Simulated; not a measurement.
**GeAsH (singlet): correlated methods under varied settings**

What do other methods and options give for GeAsH (singlet) at this geometry, and how long do they take?

Program: an electronic-structure code, Gaussian basis. Level of theory: the settings change from run to run. These are calculated values, not measurements.

25 further runs of the same task are left out: 9 that didn't finish, 16 set aside as unsound or not needed.

**1. The geometry**

The geometry is a PBE0/def2-TZVP stationary point (not a proven minimum) of the parent state, kept for this charge and spin. No spin-orbit coupling is included. The filled d shell of Ge, As may be among the frozen orbitals whatever the setting's name suggests; the logs give the count.

3 atoms, charge 0, spin multiplicity 1.

Atoms are counted from 1 here; the program's logs count them from 0.

Bond lengths: Ge1–As2 2.457 Å, As2–H3 1.533 Å. Angles: Ge1–As2–H3 96.1°.

**2. CCSD(T) on RHF/cc-pVDZ**

File in.yaml:

```yaml
crystal:
  periodic: [false, false, false]
  atoms:
    - {symbol: Ge, position_ang: [0.000000, 0.016167, 1.256970]}
    - {symbol: As, position_ang: [0.000000, -0.035655, -1.199925]}
    - {symbol: H, position_ang: [0.000000, 1.485199, -1.394932]}
basis:
  gaussian: {orbitals: cc-pVDZ}
magnetization: {spin_polarized: false}
correlation: {method: ccsd_t, electrons: valence, diis_vectors: 1}
scf: {omitted_lower_state_checks: [cluster_reference]}
output: {forces: true}
```

On the command line:

```console
dft run in.yaml --threads 1 --pin off --events-out ev --progress --plain --max-ram 2393MiB
```

Output, shortened:

```text
Functional definition: HF
  name "HF"
  cite "Fock, Z. Phys. 61, 126 (1930) doi:10.1007/BF01340294"
  parent pbe
[...]
702 factors; integrals over basis functions are off by at most 1.3e-3 eV
[...]
mean field -117282.36321117 eV, -4310.0473511693 hartree, gradient 7.2e-6 eV, S^2 0.000000; 1 other end points of the search recorded, 0 dependent functions left out; unrestricted orbitals would lower it
18 core orbitals not correlated: weight in the atoms' cores, before any rotation towards them, 1.000 or more for the frozen orbitals, at most 0.000 for the correlated occupied ones
reference -117282.36321117 eV, -4310.0473511693 hartree; 15, 15 occupied and 26, 26 virtual orbitals, 702 factors
second order -5.89623723 eV of doubles, -0.00000000 eV of singles
cycle   1  -6.26109716 eV  change   -3.6e-1 eV  update   1.1e-1
[...]
cycle  35  -6.65548199 eV  change    7.6e-7 eV  update   1.5e-6
perturbative correction -0.36260895 eV, -0.0133256331 hartree
[...]
Total energy: -117289.38130211 eV, -4310.3052612543 hartree
Atom 0 at     0.000000     0.016167     1.256970 Å, force    -0.000000     0.108170    -1.759286 eV/Å
Atom 1 at     0.000000    -0.035655    -1.199925 Å, force    -0.000000    -0.126598     1.526959 eV/Å
Atom 2 at     0.000000     1.485199    -1.394932 Å, force     0.000000     0.018429     0.232326 eV/Å
Dipole moment:     0.000000     0.087393     0.266815 e Å
Checks for a lower state left out: cluster_reference
```

It took 13 s on 1 thread of Arm Neoverse N1, shared host.

From the report: correlation -7.0181 eV; T1 0.018; largest double amplitude 0.20.

**3. CASCI(8,4)/cc-pVDZ**

File in.yaml:

```yaml
crystal:
  periodic: [false, false, false]
  atoms:
    - {symbol: Ge, position_ang: [0.000000, 0.016167, 1.256970]}
    - {symbol: As, position_ang: [0.000000, -0.035655, -1.199925]}
    - {symbol: H, position_ang: [0.000000, 1.485199, -1.394932]}
basis:
  gaussian: {orbitals: cc-pVDZ}
correlation: {active_space: {window: {electrons: 8, orbitals: 4}, fixed_orbitals: true}}
accuracy: high
```

The command is unchanged.

Output:

```text
Functional definition: HF
  name "HF"
  cite "Fock, Z. Phys. 61, 126 (1930) doi:10.1007/BF01340294"
  parent pbe
  exchange = exact_x
  correlation = 0
1173 factors; integrals over basis functions are off by at most 4.5e-9 eV
mean field evaluation 1: about -117280.6350 eV, gradient 1.7e1 eV
mean field evaluation 2: about -117280.6424 eV, gradient 1.7e1 eV
mean field evaluation 4: about -117282.3152 eV, gradient 1.9e0 eV
mean field evaluation 8: about -117282.3633 eV, gradient 5.9e-3 eV
mean field evaluation 16: about -117254.7418 eV, gradient 2.6e1 eV
mean field -117282.36329433 eV, -4310.0473542254 hartree, gradient 2.9e-8 eV, S^2 0.000000; 1 other end points of the search recorded, 0 dependent functions left out
reference -117282.36329433 eV, -4310.0473542254 hartree; 33, 33 occupied and 26, 26 virtual orbitals, 1173 factors
state -117282.36329433 eV, -4310.0473542254 hartree
Total energy: -117282.36329433 eV, -4310.0473542254 hartree
```

It took 4.7 s on 1 thread of Arm Neoverse N1, shared host.

From the report: 1 determinant; active occupations 2.00, 2.00, 2.00, 2.00. With so small a space the active step adds no correlation: the energy is the mean field's.

**4. HF/aug-cc-pVDZ**

Edit in.yaml of step 3 so:

```diff
@@ -7,4 +7,5 @@
 basis:
-  gaussian: {orbitals: cc-pVDZ}
-correlation: {active_space: {window: {electrons: 8, orbitals: 4}, fixed_orbitals: true}}
-accuracy: high
+  gaussian: {orbitals: aug-cc-pVDZ}
+magnetization: {spin_polarized: false}
+hamiltonian: {xc: hf}
+output: {forces: true, orbitals: {seedname: orbitals}}
```

The command is unchanged.

Output, shortened:

```text
Functional definition: HF
  name "HF"
  cite "Fock, Z. Phys. 61, 126 (1930) doi:10.1007/BF01340294"
  parent pbe
[...]
922 factors; integrals over basis functions are off by at most 1.1e-3 eV
[...]
mean field -117282.51419032 eV, -4310.0528995509 hartree, gradient 2.3e-5 eV, S^2 0.000000; 0 other end points of the search recorded, 0 dependent functions left out
[...]
reference -117282.51419032 eV, -4310.0528995509 hartree; 33, 33 occupied and 48, 48 virtual orbitals, 922 factors
Total energy: -117282.51419032 eV, -4310.0528995509 hartree
Atom 0 at     0.000000     0.016167     1.256970 Å, force    -0.000000     0.097135    -2.690471 eV/Å
Atom 1 at     0.000000    -0.035655    -1.199925 Å, force     0.000000     0.099494     2.416663 eV/Å
Atom 2 at     0.000000     1.485199    -1.394932 Å, force     0.000000    -0.196630     0.273808 eV/Å
Dipole moment:    -0.000000     0.080347     0.471315 e Å
```

Run time: 5.5 s. Hardware: 1 thread of Arm Neoverse N1, shared host.

**5. CCSD(T) on RHF/cc-pVDZ**

Edit in.yaml of step 4 so:

```diff
@@ -7,5 +7,5 @@
 basis:
-  gaussian: {orbitals: aug-cc-pVDZ}
+  gaussian: {orbitals: cc-pVDZ}
 magnetization: {spin_polarized: false}
-hamiltonian: {xc: hf}
-output: {forces: true, orbitals: {seedname: orbitals}}
+correlation: {method: ccsd_t, electrons: all}
+scf: {lower_state_search: off}
```

The command is unchanged.

Output, shortened:

```text
Functional definition: HF
  name "HF"
  cite "Fock, Z. Phys. 61, 126 (1930) doi:10.1007/BF01340294"
  parent pbe
[...]
702 factors; integrals over basis functions are off by at most 1.3e-3 eV
[...]
mean field -117282.36321117 eV, -4310.0473511693 hartree, gradient 7.2e-6 eV, S^2 0.000000; 0 other end points of the search recorded, 0 dependent functions left out
reference -117282.36321117 eV, -4310.0473511693 hartree; 33, 33 occupied and 26, 26 virtual orbitals, 702 factors
second order -6.40576327 eV of doubles, -0.00000000 eV of singles
cycle   1  -6.69904256 eV  change   -2.9e-1 eV  update   1.1e-1
[...]
cycle  11  -7.10947255 eV  change   -5.9e-5 eV  update   4.1e-5
perturbative correction -0.39288403 eV, -0.0144382217 hartree
Total energy: -117289.86556774 eV, -4310.3230576883 hartree
Checks for a lower state left out: stability, starts, cluster_reference, orbital_swaps, neighbouring_geometries, increment
```

Wall time 7 s (1 thread of Arm Neoverse N1, shared host).

From the report: correlation -7.5024 eV; T1 0.012; largest double amplitude 0.20.

**6. NEVPT2(4,9)/cc-pVDZ**

Edit in.yaml of step 5 so:

```diff
@@ -8,4 +8,2 @@
   gaussian: {orbitals: cc-pVDZ}
-magnetization: {spin_polarized: false}
-correlation: {method: ccsd_t, electrons: all}
-scf: {lower_state_search: off}
+correlation: {method: sc_nevpt2, electrons: outside_noble_gas, active_space: {window: {electrons: 4, orbitals: 9}}}
```

Launched as before.

Output:

```text
Functional definition: HF
  name "HF"
  cite "Fock, Z. Phys. 61, 126 (1930) doi:10.1007/BF01340294"
  parent pbe
  exchange = exact_x
  correlation = 0
702 factors; integrals over basis functions are off by at most 1.3e-3 eV
mean field evaluation 1: about -117280.6425 eV, gradient 1.7e1 eV
mean field evaluation 2: about -117280.6437 eV, gradient 1.7e1 eV
mean field evaluation 4: about -117282.3151 eV, gradient 1.9e0 eV
mean field evaluation 8: about -117282.3632 eV, gradient 5.9e-3 eV
mean field evaluation 16: about -117280.9998 eV, gradient 1.5e1 eV
mean field -117282.36321117 eV, -4310.0473511693 hartree, gradient 7.2e-6 eV, S^2 0.000000; 1 other end points of the search recorded, 0 dependent functions left out; unrestricted orbitals would lower it
reference -117282.36321117 eV, -4310.0473511693 hartree; 33, 33 occupied and 26, 26 virtual orbitals, 702 factors
state -117284.20111917 eV, -4310.1148930428 hartree
state -117284.20111917 eV, -4310.1148930428 hartree; corrected -117287.42028068 eV, -4310.2331950461 hartree
Total energy: -117287.42028068 eV, -4310.2331950461 hartree
```

It took 36 s on 1 thread of Arm Neoverse N1, shared host.

From the report: 656 determinants; active occupations 1.94, 1.84, 0.15, 0.04, 0.01, 0.01, 0.01, 0.00, 0.00.

**7. The runs in one table**

Where basis and cores are those of an earlier RCCSDT(Q)/cc-pVDZ run (-117288.5091 eV), and the state is the same kind, the miss against it is given.

| level | correlated | functions | energy (eV) | from RCCSDT(Q) (meV) | time |
| --- | --- | --- | --- | --- | --- |
| CCSD(T) on RHF/cc-pVDZ | valence | 59 | -117289.3813 |  | 13 s |
| CASCI(8,4)/cc-pVDZ |  | 59 | -117282.3633 | 6145.8 | 4.7 s |
| HF/aug-cc-pVDZ |  | 81 | -117282.5142 |  | 5.5 s |
| CCSD(T) on RHF/cc-pVDZ | all | 59 | -117289.8656 |  | 7 s |
| NEVPT2(4,9)/cc-pVDZ | outside noble gas | 59 | -117287.4203 | 1088.8 | 36 s |

**8. Summary of results**

| quantity | value |
| --- | --- |
| runs | 5 |
| quickest | CASCI(8,4)/cc-pVDZ, 4.7 s |
| slowest | NEVPT2(4,9)/cc-pVDZ, 36 s |

Total energies in different bases, with other cores or another treatment of relativity can't be set against each other. NEVPT2(4,9)/cc-pVDZ took 8 times as long as CASCI(8,4)/cc-pVDZ; the jobs differ in more than the method. Hartree-Fock, CASSCF and CASCI lack dynamic correlation by design.
